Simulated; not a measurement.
# CH₄BrNOSi: one molecule under many settings

How do the results and run time of CH₄BrNOSi respond when the settings are drawn wide?

Method: the settings change from run to run; program: unnamed code, Gaussian basis.

### 1 The molecule

An earlier PBE0-D4 in a triple-zeta def2 set relaxation fixed the geometry.

SMILES `N=C[SiH](O)Br`, 9 atoms, charge 0, spin multiplicity 1.

Atoms are counted from 1 here; the program's logs count them from 0.

Bond lengths: N1–C2 1.269 Å, N1–H6 1.024 Å, C2–Si3 1.882 Å, C2–H7 1.096 Å, Si3–O4 1.635 Å, Si3–Br5 2.222 Å, Si3–H8 1.477 Å, O4–H9 0.959 Å. Angles: C2–N1–H6 110.9°, N1–C2–Si3 123.5°, N1–C2–H7 116.8°, Si3–C2–H7 119.8°, C2–Si3–O4 109.1°, C2–Si3–Br5 107.6°, C2–Si3–H8 112.8°, O4–Si3–Br5 111.1°, O4–Si3–H8 107.8°, Br5–Si3–H8 108.4°, Si3–O4–H9 118.6°.

### 2 BLYP/aug-cc-pVDZ

Options: density fitting with def2-universal-jkfit, D3(BJ) dispersion.

Input file in.yaml:

```yaml
crystal:
  periodic: [false, false, false]
  atoms:
    - {symbol: N, position_ang: [0.739481, 0.929590, 1.594903]}
    - {symbol: C, position_ang: [0.586827, 1.047231, 0.340455]}
    - {symbol: Si, position_ang: [-0.444152, -0.138858, -0.695071]}
    - {symbol: O, position_ang: [-0.934142, -1.383583, 0.244880]}
    - {symbol: Br, position_ang: [0.832101, -0.853981, -2.367773]}
    - {symbol: H, position_ang: [0.229354, 0.115818, 1.950203]}
    - {symbol: H, position_ang: [1.093100, 1.891634, -0.141813]}
    - {symbol: H, position_ang: [-1.648579, 0.497294, -1.266420]}
    - {symbol: H, position_ang: [-0.365489, -2.151545, 0.323636]}
basis:
  gaussian: {orbitals: aug-cc-pVDZ, fitting: {mean_field: def2-universal-jkfit}}
hamiltonian: {xc: {name: BLYP}, dispersion: d3bj}
```

Command:

```sh
$ dft run in.yaml --threads 4 --pin off --events-out ev --progress --plain --max-ram 10444MiB
```

Output:

```text
Functional definition: BLYP
  name "BLYP"
  cite "Becke, Phys. Rev. A 38, 3098 (1988) doi:10.1103/PhysRevA.38.3098"
  cite "Lee, Yang & Parr, Phys. Rev. B 37, 785 (1988) doi:10.1103/PhysRevB.37.785"
  parameter beta = 0.0042
  parameter a = 0.04918
  parameter b = 0.132
  parameter c = 0.2533
  parameter d = 0.349
  exchange = b88_x(beta = beta)
  correlation = lyp_c(a = a, b = b, c = c, d = d)
695 factors; integrals over basis functions are off by at most 3.1e-1 eV
mean field evaluation 1: about -82546.2448 eV, gradient 9.1e1 eV
mean field evaluation 2: about -82388.0587 eV, gradient 2.3e2 eV
mean field evaluation 4: about -82558.3988 eV, gradient 5.0e1 eV
mean field evaluation 8: about -82563.9929 eV, gradient 3.3e-1 eV
mean field evaluation 16: about -82563.9909 eV, gradient 3.4e-4 eV
mean field -82563.99091366 eV, -3034.1707021941 hartree, gradient 4.2e-5 eV, S^2 0.000000; 0 other end points of the search recorded, 0 dependent functions left out
reference -82563.99135102 eV, -3034.1707182665 hartree; 37, 37 occupied and 131, 131 virtual orbitals, 695 factors
Total energy: -82564.50244427 eV, -3034.1895005970 hartree
```

Wall time 1.8 s (4 threads of Intel Xeon Platinum 8175M at 2.50GHz, shared host); peak memory 0.44 GiB.

### 3 BLYP/aug-cc-pVTZ

Set apart from the defaults: charge +1, multiplicity 2, atoms shaken by 0.08 Å, D3(BJ) with three-body dispersion, high accuracy.

Input file in.yaml:

```yaml
crystal:
  periodic: [false, false, false]
  atoms:
    - {symbol: N, position_ang: [0.762005, 0.927859, 1.733496]}
    - {symbol: C, position_ang: [0.467344, 1.051031, 0.250670]}
    - {symbol: Si, position_ang: [-0.374155, -0.263660, -0.720712]}
    - {symbol: O, position_ang: [-0.950025, -1.321349, 0.187114]}
    - {symbol: Br, position_ang: [0.778719, -1.005728, -2.368264]}
    - {symbol: H, position_ang: [0.206964, 0.095777, 1.897838]}
    - {symbol: H, position_ang: [1.128638, 1.886418, -0.146154]}
    - {symbol: H, position_ang: [-1.581900, 0.464460, -1.328145]}
    - {symbol: H, position_ang: [-0.337203, -2.128843, 0.360116]}
basis:
  gaussian: {orbitals: aug-cc-pVTZ}
total_charge: 1
magnetization: {spin_polarized: true, initial_magnetization: 1}
hamiltonian: {xc: {name: BLYP}, dispersion: d3bjatm}
accuracy: high
output: {forces: true}
```

Same command.

Output (excerpt; [...] marks lines left out):

```text
Functional definition: BLYP
  name "BLYP"
  cite "Becke, Phys. Rev. A 38, 3098 (1988) doi:10.1103/PhysRevA.38.3098"
  cite "Lee, Yang & Parr, Phys. Rev. B 37, 785 (1988) doi:10.1103/PhysRevB.37.785"
[...]
5165 factors; integrals over basis functions are off by at most 4.4e-9 eV
[...]
mean field -82556.43590944 eV, -3033.8930609099 hartree, gradient 8.0e-8 eV, S^2 0.756427; 10 other end points of the search recorded, 0 dependent functions left out
[...]
reference -82556.43597565 eV, -3033.8930633429 hartree; 37, 36 occupied and 302, 303 virtual orbitals, 5165 factors
Total energy: -82556.94570152 eV, -3033.9117954231 hartree
Atom 0 at     0.762005     0.927859     1.733496 Å, force    -2.013543    -0.089484    -8.452664 eV/Å
Atom 1 at     0.467344     1.051031     0.250670 Å, force     4.650959     2.652520     7.313428 eV/Å
Atom 2 at    -0.374155    -0.263660    -0.720712 Å, force    -0.222621     3.687561    -3.413813 eV/Å
Atom 3 at    -0.950025    -1.321349     0.187114 Å, force    -0.263878    -6.118373     4.005180 eV/Å
Atom 4 at     0.778719    -1.005728    -2.368264 Å, force     0.927713    -0.266457    -1.104119 eV/Å
Atom 5 at     0.206964     0.095777     1.897838 Å, force    -0.477097    -0.635840     1.877054 eV/Å
Atom 6 at     1.128638     1.886418    -0.146154 Å, force    -1.275398    -0.643807    -0.198318 eV/Å
Atom 7 at    -1.581900     0.464460    -1.328145 Å, force     0.389866     0.148592     0.022882 eV/Å
Atom 8 at    -0.337203    -2.128843     0.360116 Å, force    -1.716000     1.265287    -0.049630 eV/Å
Dipole moment:    -0.046117     0.159473     0.466832 e Å
```

It took 66 s on 4 threads of Intel Xeon Platinum 8175M at 2.50GHz, shared host; peak memory 4.1 GiB.

Largest force 9.064 eV/Å, ⟨S²⟩ 0.756.

### 4 B3LYP5/6-31G

This run has charge +1, multiplicity 2, restricted open-shell orbitals.

Input file in.yaml:

```yaml
crystal:
  periodic: [false, false, false]
  atoms:
    - {symbol: N, position_ang: [0.739481, 0.929590, 1.594903]}
    - {symbol: C, position_ang: [0.586827, 1.047231, 0.340455]}
    - {symbol: Si, position_ang: [-0.444152, -0.138858, -0.695071]}
    - {symbol: O, position_ang: [-0.934142, -1.383583, 0.244880]}
    - {symbol: Br, position_ang: [0.832101, -0.853981, -2.367773]}
    - {symbol: H, position_ang: [0.229354, 0.115818, 1.950203]}
    - {symbol: H, position_ang: [1.093100, 1.891634, -0.141813]}
    - {symbol: H, position_ang: [-1.648579, 0.497294, -1.266420]}
    - {symbol: H, position_ang: [-0.365489, -2.151545, 0.323636]}
basis:
  gaussian: {orbitals: 6-31G}
total_charge: 1
magnetization: {spin_polarized: false, initial_magnetization: 1}
hamiltonian: {xc: {name: B3LYP5}}
output: {forces: true}
```

Launched as before.

Output (excerpt; [...] marks lines left out):

```text
Functional definition: B3LYP5
  name "B3LYP5"
  cite "Stephens, Devlin, Chabalowski & Frisch, J. Phys. Chem. 98, 11623 (1994) doi:10.1021/j100096a001"
  cite "Becke, Phys. Rev. A 38, 3098 (1988) doi:10.1103/PhysRevA.38.3098"
  cite "Lee, Yang & Parr, Phys. Rev. B 37, 785 (1988) doi:10.1103/PhysRevB.37.785"
  cite "Vosko, Wilk & Nusair, Can. J. Phys. 58, 1200 (1980) doi:10.1139/p80-159"
[...]
861 factors; integrals over basis functions are off by at most 4.0e-4 eV
[...]
mean field -82534.93173300 eV, -3033.1027970017 hartree, gradient 1.4e-5 eV, S^2 0.750000; 5 other end points of the search recorded, 0 dependent functions left out
[...]
reference -82534.93196578 eV, -3033.1028055563 hartree; 37, 36 occupied and 40, 41 virtual orbitals, 861 factors
Total energy: -82534.93196578 eV, -3033.1028055563 hartree
Atom 0 at     0.739481     0.929590     1.594903 Å, force    -1.424691    -1.225456    -2.355941 eV/Å
Atom 1 at     0.586827     1.047231     0.340455 Å, force     2.333916     2.646332     2.053946 eV/Å
Atom 2 at    -0.444152    -0.138858    -0.695071 Å, force    -1.692229     0.551582    -2.348900 eV/Å
Atom 3 at    -0.934142    -1.383583     0.244880 Å, force    -0.107610    -0.772079     1.375566 eV/Å
Atom 4 at     0.832101    -0.853981    -2.367773 Å, force     0.917696    -0.199766    -0.855886 eV/Å
Atom 5 at     0.229354     0.115818     1.950203 Å, force     0.241718    -0.161943     1.922036 eV/Å
Atom 6 at     1.093100     1.891634    -0.141813 Å, force    -0.165644    -0.053463    -0.438918 eV/Å
Atom 7 at    -1.648579     0.497294    -1.266420 Å, force    -0.048379     0.483023     0.152496 eV/Å
Atom 8 at    -0.365489    -2.151545     0.323636 Å, force    -0.054777    -1.268230     0.495600 eV/Å
Dipole moment:     0.035549     0.526417     0.919643 e Å
```

It took 4.2 s on 4 threads of Intel Xeon Platinum 8175M at 2.50GHz, shared host; peak memory 0.44 GiB.

Largest force 4.083 eV/Å.

### 5 HSE06/cc-pVDZ

Changes to in.yaml since step 4:

```diff
@@ -13,6 +13,4 @@
 basis:
-  gaussian: {orbitals: 6-31G}
-total_charge: 1
-magnetization: {spin_polarized: false, initial_magnetization: 1}
-hamiltonian: {xc: {name: B3LYP5}}
+  gaussian: {orbitals: cc-pVDZ}
+hamiltonian: {xc: {name: HSE06}}
 output: {forces: true}
```

Launched as before.

Output (excerpt; [...] marks lines left out):

```text
Functional definition: HSE06
  name "HSE06"
  cite "Heyd, Scuseria & Ernzerhof, J. Chem. Phys. 118, 8207 (2003) doi:10.1063/1.1564060"
  cite "Krukau, Vydrov, Izmaylov & Scuseria, J. Chem. Phys. 125, 224106 (2006) doi:10.1063/1.2404663"
  cite "Heyd & Scuseria, J. Chem. Phys. 120, 7274 (2004) doi:10.1063/1.1668634"
  cite "Ernzerhof & Perdew, J. Chem. Phys. 109, 3313 (1998) doi:10.1063/1.476928"
  cite "Perdew, Burke & Ernzerhof, Phys. Rev. Lett. 77, 3865 (1996) doi:10.1103/PhysRevLett.77.3865"
  parent pbe
[...]
  # The whole range is PBE's own exchange, as in plane waves. The composition of these papers is wPBEh.
[...]
1069 factors; integrals over basis functions are off by at most 1.3e-3 eV
91 factors; integrals over basis functions are off by at most 2.7e-7 eV
[...]
Total energy: -82547.28221756 eV, -3033.5566689377 hartree
Atom 0 at     0.739481     0.929590     1.594903 Å, force     0.283598     0.285668     0.476548 eV/Å
Atom 1 at     0.586827     1.047231     0.340455 Å, force    -0.084589    -0.079023    -0.188381 eV/Å
Atom 2 at    -0.444152    -0.138858    -0.695071 Å, force     0.271923     0.850535    -0.538705 eV/Å
Atom 3 at    -0.934142    -1.383583     0.244880 Å, force    -0.583986    -0.768579     0.761548 eV/Å
Atom 4 at     0.832101    -0.853981    -2.367773 Å, force     0.204081    -0.119179    -0.288267 eV/Å
Atom 5 at     0.229354     0.115818     1.950203 Å, force    -0.199648    -0.303920     0.012819 eV/Å
Atom 6 at     1.093100     1.891634    -0.141813 Å, force     0.149060     0.250737    -0.152665 eV/Å
Atom 7 at    -1.648579     0.497294    -1.266420 Å, force    -0.212066     0.076095    -0.097952 eV/Å
Atom 8 at    -0.365489    -2.151545     0.323636 Å, force     0.171626    -0.192335     0.015054 eV/Å
Dipole moment:    -0.093691    -0.241026    -0.022804 e Å
```

Run time: 2.3 s. Hardware: 4 threads of Intel Xeon Platinum 8175M at 2.50GHz, shared host; peak memory 0.44 GiB.

Largest force 1.230 eV/Å, dipole 1.25 D.

### 6 BHLYP/STO-3G

Set apart from the defaults: atoms shaken by 0.08 Å, D4 dispersion.

Input file in.yaml:

```yaml
crystal:
  periodic: [false, false, false]
  atoms:
    - {symbol: N, position_ang: [0.670905, 0.957049, 1.551729]}
    - {symbol: C, position_ang: [0.534812, 1.139209, 0.485569]}
    - {symbol: Si, position_ang: [-0.706713, -0.168843, -0.657738]}
    - {symbol: O, position_ang: [-1.008004, -1.119569, 0.193956]}
    - {symbol: Br, position_ang: [0.745519, -0.775772, -2.397893]}
    - {symbol: H, position_ang: [0.335604, 0.069416, 1.962348]}
    - {symbol: H, position_ang: [1.025061, 1.904847, -0.169268]}
    - {symbol: H, position_ang: [-1.559835, 0.609248, -1.374504]}
    - {symbol: H, position_ang: [-0.439673, -2.286317, 0.459930]}
basis:
  gaussian: {orbitals: STO-3G}
hamiltonian: {xc: {name: BHLYP}, dispersion: d4}
```

The command is unchanged.

Output:

```text
Functional definition: BHLYP
  name "BHLYP"
  cite "Becke, J. Chem. Phys. 98, 1372 (1993) doi:10.1063/1.464304"
  cite "Becke, Phys. Rev. A 38, 3098 (1988) doi:10.1103/PhysRevA.38.3098"
  cite "Lee, Yang & Parr, Phys. Rev. B 37, 785 (1988) doi:10.1103/PhysRevB.37.785"
  parameter a = 0.5
  exchange = (1 - a)*b88_x + a*exact_x
  correlation = lyp_c
546 factors; integrals over basis functions are off by at most 3.9e-5 eV
mean field evaluation 1: about -81633.4801 eV, gradient 2.7e1 eV
mean field evaluation 2: about -81635.1096 eV, gradient 2.2e1 eV
mean field evaluation 4: about -81636.3521 eV, gradient 8.4e-1 eV
mean field evaluation 8: about -81636.3673 eV, gradient 2.5e-2 eV
mean field -81636.36727511 eV, -3000.0811622432 hartree, gradient 3.0e-5 eV, S^2 0.000000; 0 other end points of the search recorded, 0 dependent functions left out
reference -81636.36740035 eV, -3000.0811668457 hartree; 37, 37 occupied and 9, 9 virtual orbitals, 546 factors
Total energy: -81636.68316241 eV, -3000.0927708871 hartree
```

Wall time 0.5 s (4 threads of Intel Xeon Platinum 8175M at 2.50GHz, shared host); peak memory 0.44 GiB.

(Continued in part 2 of 2.)
